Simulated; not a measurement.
# AsH4+ (singlet): one geometry, many settings at scale of all distances = 0.881

Aim: run AsH4+ (singlet) at one geometry under a spread of methods and options, and see what each costs and gives.

Computed with an electronic-structure code, Gaussian basis. Level: the settings change from run to run.

17 further runs of the same task are left out: 14 that didn't finish, 3 set aside as unsound or not needed.

### Step 1. What is computed

The geometry derives from a PBE0/def2-TZVP stationary point (not a proven minimum). All distances are scaled together. No spin-orbit coupling is included. The filled d shell of As may be among the frozen orbitals whatever the setting's name suggests; the logs give the count.

5 atoms, charge 1, spin multiplicity 1.

Atoms are counted from 1 here; the program's logs count them from 0.

Bond lengths: As1–H2 1.313 Å, As1–H3 1.313 Å, As1–H4 1.313 Å, As1–H5 1.313 Å. Angles: H2–As1–H3 109.5°, H2–As1–H4 109.5°, H2–As1–H5 109.5°, H3–As1–H4 109.5°, H3–As1–H5 109.5°, H4–As1–H5 109.5°.

### Step 2. CCSD(T) on RHF/6-31G

Input file in.yaml:

```yaml
crystal:
  periodic: [false, false, false]
  atoms:
    - {symbol: As, position_ang: [0.000000, 0.000000, 0.000000]}
    - {symbol: H, position_ang: [0.756846, 0.759244, 0.757776]}
    - {symbol: H, position_ang: [-0.759938, -0.755796, 0.758129]}
    - {symbol: H, position_ang: [-0.755971, 0.756664, -0.761223]}
    - {symbol: H, position_ang: [0.759063, -0.760112, -0.754682]}
basis:
  gaussian: {orbitals: 6-31G}
total_charge: 1
magnetization: {spin_polarized: false}
correlation: {method: ccsd_t, electrons: valence}
output: {forces: true}
```

Run with:

```sh
> dft run in.yaml --threads 1 --pin off --events-out ev --progress --plain --max-ram 2393MiB
```

The program printed:

```text
Functional definition: HF
  name "HF"
  cite "Fock, Z. Phys. 61, 126 (1930) doi:10.1007/BF01340294"
  parent pbe
  exchange = exact_x
  correlation = 0
378 factors; integrals over basis functions are off by at most 5.2e-4 eV
mean field evaluation 1: about -60838.6577 eV, gradient 1.0e1 eV
mean field evaluation 2: about -60838.6618 eV, gradient 1.0e1 eV
mean field evaluation 4: about -60839.0882 eV, gradient 1.3e0 eV
mean field evaluation 8: about -60839.0890 eV, gradient 3.9e-7 eV
mean field evaluation 16: about -60839.0888 eV, gradient 1.4e-1 eV
mean field -60839.08896337 eV, -2235.7952811881 hartree, gradient 1.1e-6 eV, S^2 0.000000; 0 other end points of the search recorded, 0 dependent functions left out
9 core orbitals not correlated: weight in the atoms' cores, before any rotation towards them, 1.000 or more for the frozen orbitals, at most 0.000 for the correlated occupied ones
reference -60839.08896337 eV, -2235.7952811881 hartree; 9, 9 occupied and 19, 19 virtual orbitals, 378 factors
second order -5.73754086 eV of doubles, -0.00000000 eV of singles
cycle   1  -5.73097702 eV  change    6.6e-3 eV  update   4.7e-2
cycle   2  -5.95270573 eV  change   -2.2e-1 eV  update   1.5e-2
cycle   3  -5.95234148 eV  change    3.6e-4 eV  update   3.9e-3
cycle   4  -5.95092668 eV  change    1.4e-3 eV  update   8.8e-4
cycle   5  -5.95179335 eV  change   -8.7e-4 eV  update   2.0e-4
cycle   6  -5.95176459 eV  change    2.9e-5 eV  update   5.5e-5
cycle   7  -5.95175003 eV  change    1.5e-5 eV  update   1.0e-5
perturbative correction -0.05199606 eV, -0.0019108198 hartree
the calculation of the forces begins
Total energy: -60845.09270945 eV, -2236.0159147873 hartree
Atom 0 at     0.000000     0.000000     0.000000 Å, force    -0.000000    -0.000000    -0.000001 eV/Å
Atom 1 at     0.756846     0.759244     0.757776 Å, force     3.271887     3.282255     3.275909 eV/Å
Atom 2 at    -0.759938    -0.755796     0.758129 Å, force    -3.285254    -3.267347     3.277433 eV/Å
Atom 3 at    -0.755971     0.756664    -0.761223 Å, force    -3.268104     3.271099    -3.290808 eV/Å
Atom 4 at     0.759063    -0.760112    -0.754682 Å, force     3.281470    -3.286007    -3.262533 eV/Å
Dipole moment:    -0.000000    -0.000000    -0.000000 e Å
```

Wall time 0.75 s (1 thread of Arm Neoverse V2, shared host).

From the report: correlation -6.0037 eV; T1 0.004; largest double amplitude 0.03.

### Step 3. CASSCF(4,3)/STO-3G

in.yaml, as its differences from that of step 2:

```diff
@@ -9,6 +9,4 @@
 basis:
-  gaussian: {orbitals: 6-31G}
+  gaussian: {orbitals: STO-3G}
 total_charge: 1
-magnetization: {spin_polarized: false}
-correlation: {method: ccsd_t, electrons: valence}
-output: {forces: true}
+correlation: {active_space: {window: {electrons: 4, orbitals: 3}, states: [{multiplicity: 1, weights: [0.5, 0.5, 1, 1]}, {multiplicity: 3, weights: [1]}], root: 0}}
```

The command is unchanged.

The program printed:

```text
Functional definition: HF
  name "HF"
  cite "Fock, Z. Phys. 61, 126 (1930) doi:10.1007/BF01340294"
  parent pbe
  exchange = exact_x
  correlation = 0
292 factors; integrals over basis functions are off by at most 3.5e-8 eV
mean field evaluation 1: about -60173.5729 eV, gradient 4.4e0 eV
mean field evaluation 2: about -60173.5735 eV, gradient 4.4e0 eV
mean field evaluation 4: about -60173.6309 eV, gradient 7.8e-2 eV
mean field evaluation 8: about -60173.6310 eV, gradient 4.1e-7 eV
mean field -60173.63096255 eV, -2211.3401507217 hartree, gradient 4.1e-7 eV, S^2 0.000000; 0 other end points of the search recorded, 0 dependent functions left out
reference -60173.63096255 eV, -2211.3401507217 hartree; 18, 18 occupied and 4, 4 virtual orbitals, 292 factors
state -60173.87815793 eV, -2211.3492349844 hartree
state -60153.14145255 eV, -2210.5871751175 hartree
state -60151.07310975 eV, -2210.5111649214 hartree
state -60133.80187980 eV, -2209.8764589279 hartree
state -60157.51201010 eV, -2210.7477901450 hartree
1 active orbitals were swapped for others, from the solution at -60151.52963904 eV, -2210.5279420636 hartree to that at -60151.60649615 eV, -2210.5307665103 hartree; typed "places" are swapped only where nearly empty or full, and so, without "given_window_search", are "orbital_numbers", "shells" and a window whose orbitals a file names under [Active]
Total energy: -60173.87815793 eV, -2211.3492349844 hartree
```

Wall time 1.6 s (1 thread of Arm Neoverse V2, shared host).

From the report: 9 determinants; active occupations (of the averaged states) 1.87, 1.13, 1.00.

### Step 4. BCCD(T) on UHF/6-31G

in.yaml, as its differences from that of step 3:

```diff
@@ -9,4 +9,6 @@
 basis:
-  gaussian: {orbitals: STO-3G}
+  gaussian: {orbitals: 6-31G}
 total_charge: 1
-correlation: {active_space: {window: {electrons: 4, orbitals: 3}, states: [{multiplicity: 1, weights: [0.5, 0.5, 1, 1]}, {multiplicity: 3, weights: [1]}], root: 0}}
+magnetization: {spin_polarized: true, initial_magnetization: 0}
+correlation: {method: bccd_t, electrons: outside_noble_gas, diis_vectors: 2}
+scf: {lower_state_search: off}
```

Same command.

The program printed:

```text
Functional definition: HF
  name "HF"
  cite "Fock, Z. Phys. 61, 126 (1930) doi:10.1007/BF01340294"
  parent pbe
  exchange = exact_x
  correlation = 0
these checks for a lower state are left out or cut short: stability, starts, cluster_reference, orbital_swaps, neighbouring_geometries, increment
378 factors; integrals over basis functions are off by at most 5.2e-4 eV
mean field evaluation 1: about -60838.6577 eV, gradient 7.4e0 eV
mean field evaluation 2: about -60838.6618 eV, gradient 7.4e0 eV
mean field evaluation 4: about -60839.0884 eV, gradient 9.2e-1 eV
mean field evaluation 8: about -60839.0890 eV, gradient 3.0e-7 eV
mean field -60839.08896337 eV, -2235.7952811881 hartree, gradient 8.1e-6 eV, S^2 0.000000; 0 other end points of the search recorded, 0 dependent functions left out
14 core orbitals not correlated: weight in the atoms' cores, before any rotation towards them, 0.998 or more for the frozen orbitals, at most 0.001 for the correlated occupied ones
reference -60839.08896337 eV, -2235.7952811881 hartree; 4, 4 occupied and 19, 19 virtual orbitals, 378 factors
second order -1.63840437 eV of doubles, -0.00000000 eV of singles
cycle   1  -2.01536030 eV  change   -3.8e-1 eV  update   4.3e-2
cycle   2  -2.17339867 eV  change   -1.6e-1 eV  update   1.5e-2
cycle   3  -2.17548124 eV  change   -2.1e-3 eV  update   2.1e-3
cycle   4  -2.17580936 eV  change   -3.3e-4 eV  update   4.1e-4
cycle   5  -2.17585456 eV  change   -4.5e-5 eV  update   1.2e-4
cycle   6  -2.17587711 eV  change   -2.3e-5 eV  update   2.1e-5
cycle   7  -2.17588028 eV  change   -3.2e-6 eV  update   4.7e-6
perturbative correction -0.01962121 eV, -0.0007210663 hartree
Total energy: -60841.28446486 eV, -2235.8759643799 hartree
Checks for a lower state left out: stability, starts, cluster_reference, orbital_swaps, neighbouring_geometries, increment
```

Wall time 0.51 s (1 thread of Arm Neoverse V2, shared host).

From the report: ⟨S²⟩ of the determinant 0.000 (pure singlet: 0.00); correlation -2.1955 eV; largest double amplitude 0.03.

### Step 5. MRCISD+Q(relaxed)(6,4)/6-31G

in.yaml, as its differences from that of step 4:

```diff
@@ -11,4 +11,2 @@
 total_charge: 1
-magnetization: {spin_polarized: true, initial_magnetization: 0}
-correlation: {method: bccd_t, electrons: outside_noble_gas, diis_vectors: 2}
-scf: {lower_state_search: off}
+correlation: {method: fic_mrcisd_q_relaxed, electrons: outside_noble_gas, active_space: {window: {electrons: 6, orbitals: 4}}}
```

The command is unchanged.

The program printed:

```text
Functional definition: HF
  name "HF"
  cite "Fock, Z. Phys. 61, 126 (1930) doi:10.1007/BF01340294"
  parent pbe
  exchange = exact_x
  correlation = 0
378 factors; integrals over basis functions are off by at most 5.2e-4 eV
mean field evaluation 1: about -60838.6577 eV, gradient 1.0e1 eV
mean field evaluation 2: about -60838.6618 eV, gradient 1.0e1 eV
mean field evaluation 4: about -60839.0882 eV, gradient 1.3e0 eV
mean field evaluation 8: about -60839.0890 eV, gradient 3.9e-7 eV
mean field -60839.08896337 eV, -2235.7952811881 hartree, gradient 1.1e-6 eV, S^2 0.000000; 0 other end points of the search recorded, 0 dependent functions left out
reference -60839.08896337 eV, -2235.7952811881 hartree; 18, 18 occupied and 19, 19 virtual orbitals, 378 factors
state -60839.46545871 eV, -2235.8091171368 hartree
contracted CI cycle   1: correlation 0.00000000 eV, 0.0000000000 hartree, residual 1.06e1 eV
contracted CI cycle   2: correlation -1.70510447 eV, -0.0626614335 hartree, residual 2.10e0 eV
contracted CI cycle   3: correlation -1.76470399 eV, -0.0648516753 hartree, residual 5.28e-1 eV
contracted CI cycle   4: correlation -1.76859428 eV, -0.0649946411 hartree, residual 1.78e-1 eV
contracted CI cycle   5: correlation -1.76900662 eV, -0.0650097941 hartree, residual 4.68e-2 eV
contracted CI cycle   6: correlation -1.76904002 eV, -0.0650110216 hartree, residual 1.29e-2 eV
contracted CI cycle   7: correlation -1.76904259 eV, -0.0650111160 hartree, residual 3.66e-3 eV
contracted CI cycle   8: correlation -1.76904280 eV, -0.0650111237 hartree, residual 1.14e-3 eV
state -60839.46545871 eV, -2235.8091171368 hartree; corrected -60841.29703868 eV, -2235.8764264591 hartree
WARN: 1 active orbitals are nearly empty or full. The corrections depend on them more than the energy does, and are more stable in an active space without them
Total energy: -60841.29703868 eV, -2235.8764264591 hartree
```

Wall time 1.4 s (1 thread of Arm Neoverse V2, shared host).

From the report: 10 determinants; active occupations 2.00, 2.00, 1.98, 0.02. The report marks this result as in doubt.

### Step 6. CCSD(T) on RHF/pcseg-2

in.yaml, as its differences from that of step 5:

```diff
@@ -9,4 +9,6 @@
 basis:
-  gaussian: {orbitals: 6-31G}
+  gaussian: {orbitals: pcseg-2}
 total_charge: 1
-correlation: {method: fic_mrcisd_q_relaxed, electrons: outside_noble_gas, active_space: {window: {electrons: 6, orbitals: 4}}}
+magnetization: {spin_polarized: false}
+correlation: {method: ccsd_t, electrons: outside_noble_gas}
+scf: {lower_state_search: light}
```

The command is unchanged.

The program printed:

```text
Functional definition: HF
  name "HF"
  cite "Fock, Z. Phys. 61, 126 (1930) doi:10.1007/BF01340294"
  parent pbe
  exchange = exact_x
  correlation = 0
578 factors; integrals over basis functions are off by at most 9.9e-4 eV
mean field evaluation 1: about -60849.0091 eV, gradient 1.4e1 eV
mean field evaluation 2: about -60849.0806 eV, gradient 1.4e1 eV
mean field evaluation 4: about -60849.8792 eV, gradient 2.0e0 eV
mean field evaluation 8: about -60849.8919 eV, gradient 2.2e-4 eV
mean field evaluation 16: about -60849.7821 eV, gradient 1.9e0 eV
mean field -60849.89185412 eV, -2236.1922801008 hartree, gradient 9.1e-7 eV, S^2 0.000000; 0 other end points of the search recorded, 0 dependent functions left out
14 core orbitals not correlated: weight in the atoms' cores, before any rotation towards them, 1.000 or more for the frozen orbitals, at most 0.000 for the correlated occupied ones
reference -60849.89185412 eV, -2236.1922801008 hartree; 4, 4 occupied and 81, 81 virtual orbitals, 578 factors
second order -3.99759317 eV of doubles, -0.00000000 eV of singles
cycle   1  -4.53536068 eV  change   -5.4e-1 eV  update   4.5e-2
cycle   2  -4.70648477 eV  change   -1.7e-1 eV  update   1.4e-2
cycle   3  -4.71003354 eV  change   -3.5e-3 eV  update   3.0e-3
cycle   4  -4.70856934 eV  change    1.5e-3 eV  update   8.6e-4
cycle   5  -4.70836211 eV  change    2.1e-4 eV  update   2.0e-4
cycle   6  -4.70837138 eV  change   -9.3e-6 eV  update   3.1e-5
cycle   7  -4.70837620 eV  change   -4.8e-6 eV  update   6.7e-6
perturbative correction -0.09773837 eV, -0.0035918188 hartree
Total energy: -60854.69796869 eV, -2236.3689015536 hartree
```

Wall time 1.3 s (1 thread of Arm Neoverse V2, shared host).

From the report: correlation -4.8061 eV; T1 0.009; largest double amplitude 0.03.

[end of part 1 of 2]
